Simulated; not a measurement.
# InPd: energies, forces and stress near the listed structure, part 2 of 2

Aim: see how energy, forces, stress and gap of InPd answer to moves of single atoms, further strains and shifts, distortions that keep the symmetry, other functionals. Nothing is relaxed unless a step says so.

DFT PBE, scalar-relativistic, plane waves, PAW. The steps go on from the part before.

## Step 6: A distortion that keeps the symmetry

Against the listed cell: strain xx, yy, zz, yz, xz, xy = +3.5, +3.5, +3.5, +0.0, +0.0, +0.0 %.

Contents of input.yaml:

```yaml
crystal:
  lattice:
    - [3.3876767824, 0.0, 0.0]
    - [0.0, 3.3876767824, 0.0]
    - [0.0, 0.0, 3.3876767824]
  atoms:
    - { symbol: In, position: [0.0, 0.0, 0.0] }
    - { symbol: Pd, position: [0.5, 0.5, 0.5] }
basis:
  ecutwfc: 420
kpoints:
  mp_grid: { grid: [14, 14, 14] }
hamiltonian:
  xc: pbe
scf:
  occupations: { method: gaussian, width: 0.1 }
output:
  forces: true
  stress: true
  eigenvalues: true
```

Command:

```sh
$ dft run input.yaml --threads 1 --pin off --max-ram 1331MiB --backend cpu --events-out ev --progress --plain --runs-dir out
```

The program printed (excerpt; [...] marks lines left out):

```text
Warning: RAYON_NUM_THREADS=1 ignored (pool sized by the plan → 1); use --threads N
[...]
Pseudopotentials: kind: paw
Pseudopotential: In, paw, valence charge 13, recommended cutoff 420 eV (normal), In.paw
Pseudopotential: Pd, paw, valence charge 18, recommended cutoff 420 eV (normal), Pd.paw
Functional definition: PBE
[...]
Crystal: 2 atoms, lattice volume = 38.878 Å³
Basis set: ecut = 420 eV, 751 PW (Γ), exchange–correlation on 48×48×48 points (8 copies of the dense FFT grid, shifted against one another)
Bands: 20, of which v1, the nominal top of the filled ones, is band 16 counted from 1 (15 counted from 0)
Symmetry: 48 space group operations
Space group: Pm-3m (ITA 221), of the structure as read, at distance tolerance 3.4e-5 Å
k-points: 120 of 2744
[...]
SCF iter   1: F=—  HF=-12571.610122 eV  |F-HF|=—  |Δ(HF+E_count)|=         —  Δρ=1.20e-3  dr2=4.63e-4  ethr=1.77e-3  ⟨swp⟩=5.6  Hψ=10570  notcnv=0
[...]
SCF iter   6: F=-12571.610706 eV  HF=-12571.610706 eV  |F-HF|=2.46e-9  |Δ(HF+E_count)|=   9.23e-9  Δρ=4.18e-6  dr2=5.30e-9  ethr=2.03e-10  ⟨swp⟩=3.2  Hψ=9607  notcnv=0
[...]
SCF converged after 6 iterations
Free energy (F): -12571.610706 eV
[...]
E sigma→0 (E₀):  -12571.608242 eV
Entropy (-TS):   -0.004928 eV (-2.464 meV/atom)
Fermi energy:    14.579223 eV
[...]
--- Forces (eV/Å), atoms counted from 1 ---
  atom   1  In    -0.00000000    -0.00000000    -0.00000000
  atom   2  Pd     0.00000000    -0.00000000     0.00000000
[...]
--- Stress (GPa, compression-positive) ---
       -6.543663      -0.000000       0.000000
        0.000000      -6.543663       0.000000
        0.000000       0.000000      -6.543663
  P = ⅓ Tr σ = -6.5437 GPa (-65.437 kbar)
--- Band table (eV; the first three rows and the last of 120) ---
  k-point 0: bands = ["-69.6363", "-35.3810", "-35.3810", "-35.3810", "-0.0991", "-0.0991", "0.2017", "0.2017", "0.2017", "5.3731", "11.2616", "11.2616", "12.5580", "12.5580", "12.5580", "18.6651", "18.6651", "18.6651", "22.7342", "24.5166"]
[...]
```

Wall time 9.7 s (1 thread of an x86-64 CPU, shared host); peak memory 0.39 GiB.

## Step 7: A single atom displaced

What differs from the listed cell: atom 1 (In) moved by 0.38 Å.

Contents of input.yaml:

```yaml
crystal:
  lattice:
    - [3.27188478, 0.0, 0.0]
    - [0.0, 3.27188478, 0.0]
    - [0.0, 0.0, 3.27188478]
  atoms:
    - { symbol: In, position: [0.0, 0.0, 0.1146128379] }
    - { symbol: Pd, position: [0.5, 0.5, 0.5] }
basis:
  ecutwfc: 420
kpoints:
  mp_grid: { grid: [12, 12, 12] }
hamiltonian:
  xc: pbe
scf:
  occupations: { method: gaussian, width: 0.1 }
output:
  forces: true
  stress: true
  eigenvalues: true
```

Command:

```sh
$ dft run input.yaml --threads 1 --pin off --max-ram 1331MiB --backend cpu --events-out ev --progress --plain --runs-dir out
```

The program printed (excerpt; [...] marks lines left out):

```text
Warning: RAYON_NUM_THREADS=1 ignored (pool sized by the plan → 1); use --threads N
[...]
[... 4 set-up lines as earlier in the session ...]
[...]
Crystal: 2 atoms, lattice volume = 35.026 Å³
Basis set: ecut = 420 eV, 691 PW (Γ), exchange–correlation on 48×48×48 points (8 copies of the dense FFT grid, shifted against one another)
Bands: 20, of which v1, the nominal top of the filled ones, is band 16 counted from 1 (15 counted from 0)
Symmetry: 8 space group operations
Space group: P4mm (ITA 99), of the structure as read, at distance tolerance 3.3e-5 Å
k-points: 196 of 1728 (time reversal used)
[...]
SCF iter   1: F=—  HF=-12571.365411 eV  |F-HF|=—  |Δ(HF+E_count)|=         —  Δρ=2.26e-3  dr2=1.64e-3  ethr=1.77e-3  ⟨swp⟩=5.8  Hψ=17538  notcnv=0
[...]
SCF iter   6: F=-12571.365931 eV  HF=-12571.365931 eV  |F-HF|=1.51e-8  |Δ(HF+E_count)|=   4.06e-8  Δρ=7.29e-6  dr2=2.04e-8  ethr=2.19e-10  ⟨swp⟩=3.1  Hψ=14740  notcnv=0
[...]
SCF converged after 6 iterations
Free energy (F): -12571.365931 eV
[...]
E sigma→0 (E₀):  -12571.364485 eV
Entropy (-TS):   -0.002891 eV (-1.446 meV/atom)
Fermi energy:    16.798027 eV
[...]
--- Forces (eV/Å), atoms counted from 1 ---
  atom   1  In     0.00000000     0.00000000    -1.57160707
  atom   2  Pd     0.00000000     0.00000000     1.57178230
[...]
--- Stress (GPa, compression-positive) ---
       12.267060       0.000000       0.000000
        0.000000      12.267060       0.000000
        0.000000       0.000000       6.265051
  P = ⅓ Tr σ = 10.2664 GPa (102.664 kbar)
--- Band table (eV; the first three rows and the last of 196) ---
  k-point 0: bands = ["-67.8307", "-33.6050", "-33.6050", "-33.5487", "1.7613", "1.7746", "2.1484", "2.1895", "2.1895", "6.6845", "12.7294", "12.8305", "14.3403", "14.3403", "14.3437", "21.0497", "21.0497", "21.7156", "25.6518", "27.0344"]
[...]
```

Run time: 21 s. Hardware: 1 thread of an x86-64 CPU, shared host; peak memory 0.45 GiB.

Sizes of the forces (eV/Å): In1 1.57, Pd2 1.57.

## Step 8: A change within the space group

Against the listed cell: strain xx, yy, zz, yz, xz, xy = +4.0, +4.0, +4.0, +0.0, +0.0, +0.0 %.

Contents of input.yaml:

```yaml
crystal:
  lattice:
    - [3.4019422, 0.0, 0.0]
    - [0.0, 3.4019422, 0.0]
    - [0.0, 0.0, 3.4019422]
  atoms:
    - { symbol: In, position: [0.0, 0.0, 0.0] }
    - { symbol: Pd, position: [0.5, 0.5, 0.5] }
basis:
  ecutwfc: 420
kpoints:
  mp_grid: { grid: [14, 14, 14] }
hamiltonian:
  xc: pbe
scf:
  occupations: { method: gaussian, width: 0.1 }
output:
  forces: true
  stress: true
  eigenvalues: true
```

Command:

```sh
$ dft run input.yaml --threads 1 --pin off --max-ram 1331MiB --backend cpu --events-out ev --progress --plain --runs-dir out
```

The program printed (excerpt; [...] marks lines left out):

```text
Warning: RAYON_NUM_THREADS=1 ignored (pool sized by the plan → 1); use --threads N
[...]
[... 4 set-up lines as earlier in the session ...]
[...]
Crystal: 2 atoms, lattice volume = 39.371 Å³
Basis set: ecut = 420 eV, 751 PW (Γ), exchange–correlation on 48×48×48 points (8 copies of the dense FFT grid, shifted against one another)
Bands: 20, of which v1, the nominal top of the filled ones, is band 16 counted from 1 (15 counted from 0)
[... 2 set-up lines as earlier in the session ...]
k-points: 120 of 2744
[...]
SCF iter   1: F=—  HF=-12571.588633 eV  |F-HF|=—  |Δ(HF+E_count)|=         —  Δρ=1.15e-3  dr2=4.27e-4  ethr=1.77e-3  ⟨swp⟩=5.6  Hψ=10470  notcnv=0
[...]
SCF iter   6: F=-12571.589271 eV  HF=-12571.589271 eV  |F-HF|=3.84e-9  |Δ(HF+E_count)|=   1.63e-8  Δρ=4.74e-6  dr2=7.34e-9  ethr=2.28e-10  ⟨swp⟩=3.4  Hψ=9591  notcnv=0
[...]
SCF converged after 6 iterations
Free energy (F): -12571.589271 eV
[...]
E sigma→0 (E₀):  -12571.586822 eV
Entropy (-TS):   -0.004898 eV (-2.449 meV/atom)
Fermi energy:    14.327343 eV
[...]
--- Forces (eV/Å), atoms counted from 1 ---
  atom   1  In     0.00000000    -0.00000000    -0.00000000
  atom   2  Pd     0.00000000     0.00000000    -0.00000000
[...]
--- Stress (GPa, compression-positive) ---
       -7.371539       0.000000       0.000000
        0.000000      -7.371539       0.000000
        0.000000       0.000000      -7.371539
  P = ⅓ Tr σ = -7.3715 GPa (-73.715 kbar)
--- Band table (eV; the first three rows and the last of 120) ---
  k-point 0: bands = ["-69.8464", "-35.5912", "-35.5912", "-35.5912", "-0.3156", "-0.3156", "-0.0258", "-0.0258", "-0.0258", "5.2242", "11.0717", "11.0717", "12.3410", "12.3410", "12.3410", "18.4016", "18.4016", "18.4016", "22.3440", "24.1979"]
[...]
```

Wall time 9.4 s (1 thread of an x86-64 CPU, shared host); peak memory 0.39 GiB.

## Step 9: A distortion of lower symmetry

What differs from the listed cell: strain xx, yy, zz, yz, xz, xy = +3.6, +3.6, +3.6, +6.0, +6.0, -6.0 %.

Contents of input.yaml:

```yaml
crystal:
  lattice:
    - [3.3906869164, -0.1963130868, 0.1963130868]
    - [-0.1963130868, 3.3906869164, 0.1963130868]
    - [0.1963130868, 0.1963130868, 3.3906869164]
  atoms:
    - { symbol: In, position: [0.0, 0.0, 0.0] }
    - { symbol: Pd, position: [0.5, 0.5, 0.5] }
basis:
  ecutwfc: 420
kpoints:
  mp_grid: { grid: [12, 12, 12] }
hamiltonian:
  xc: pbe
scf:
  occupations: { method: gaussian, width: 0.1 }
output:
  forces: true
  stress: true
  eigenvalues: true
```

Command:

```sh
$ dft run input.yaml --threads 1 --pin off --max-ram 1331MiB --backend cpu --events-out ev --progress --plain --runs-dir out
```

The program printed (excerpt; [...] marks lines left out):

```text
Warning: RAYON_NUM_THREADS=1 ignored (pool sized by the plan → 1); use --threads N
[...]
[... 4 set-up lines as earlier in the session ...]
[...]
Crystal: 2 atoms, lattice volume = 38.575 Å³
Basis set: ecut = 420 eV, 755 PW (Γ), exchange–correlation on 48×48×48 points (8 copies of the dense FFT grid, shifted against one another)
Bands: 20, of which v1, the nominal top of the filled ones, is band 16 counted from 1 (15 counted from 0)
[... 2 set-up lines as earlier in the session ...]
k-points: 189 of 1728
[...]
SCF iter   1: F=—  HF=-12571.358150 eV  |F-HF|=—  |Δ(HF+E_count)|=         —  Δρ=2.46e-3  dr2=7.57e-4  ethr=1.77e-3  ⟨swp⟩=5.7  Hψ=16645  notcnv=0
[...]
SCF iter   6: F=-12571.358784 eV  HF=-12571.358784 eV  |F-HF|=2.36e-9  |Δ(HF+E_count)|=   1.62e-8  Δρ=3.91e-6  dr2=4.55e-9  ethr=3.23e-10  ⟨swp⟩=5.5  Hψ=14021  notcnv=0
[...]
SCF converged after 6 iterations
Free energy (F): -12571.358784 eV
[...]
E sigma→0 (E₀):  -12571.356883 eV
Entropy (-TS):   -0.003803 eV (-1.902 meV/atom)
Fermi energy:    14.702425 eV
[...]
--- Forces (eV/Å), atoms counted from 1 ---
  atom   1  In     0.00000000    -0.00000000     0.00000000
  atom   2  Pd     0.00000000     0.00000000     0.00000000
[...]
--- Stress (GPa, compression-positive) ---
       -0.386999       8.004573      -8.004573
        8.004573      -0.386999      -8.004573
       -8.004573      -8.004573      -0.386999
  P = ⅓ Tr σ = -0.3870 GPa (-3.870 kbar)
--- Band table (eV; the first three rows and the last of 189) ---
  k-point 0: bands = ["-69.5776", "-35.4638", "-35.2624", "-35.2624", "0.0589", "0.0589", "0.2035", "0.3778", "0.3778", "5.4688", "11.3780", "11.3780", "12.3952", "12.6550", "12.6550", "18.4920", "19.3180", "19.3180", "23.4565", "24.9171"]
[...]
```

Wall time 13 s (1 thread of an x86-64 CPU, shared host); peak memory 0.43 GiB.

## Step 10: Summary of results

The summary covers parts 1 to 2.

```
step                                             case  energy (meV/atom)  pressure (GPa)  largest force (eV/Å)  gap on the mesh (eV)
   2                          a single atom displaced               +0.0             4.8                  0.65                  0.00
   3  another functional, on a distorted cell: r2SCAN                n/a            -2.1                  0.00                  0.00
   4                       a change within a subgroup              +47.7            -6.0                  0.00                  0.00
   5             a distortion that keeps the symmetry              -2.0*             8.7                  0.00                  0.00
   6             a distortion that keeps the symmetry              +0.8*            -6.5                  0.00                  0.00
   7                          a single atom displaced             +122.7            10.3                  1.57                  0.00
   8                  a change within the space group             +11.5*            -7.4                  0.00                  0.00
   9                   a distortion of lower symmetry             +126.5            -0.4                  0.00                  0.00
```

Energies are counted from step 2, with the smearing taken to zero; a star marks another k mesh, which can shift energies by itself, so starred rows don't rank against the others. Other atoms or functionals have another zero of energy (n/a). A gap of 0.00 means none on the mesh at this level.

In words: Among the distorted cells of the listed formula and level the largest force, 1.57 eV/Å, comes in step 7, shared by 2 atoms. The distorted cells of the listed formula and level show no gap on the mesh.
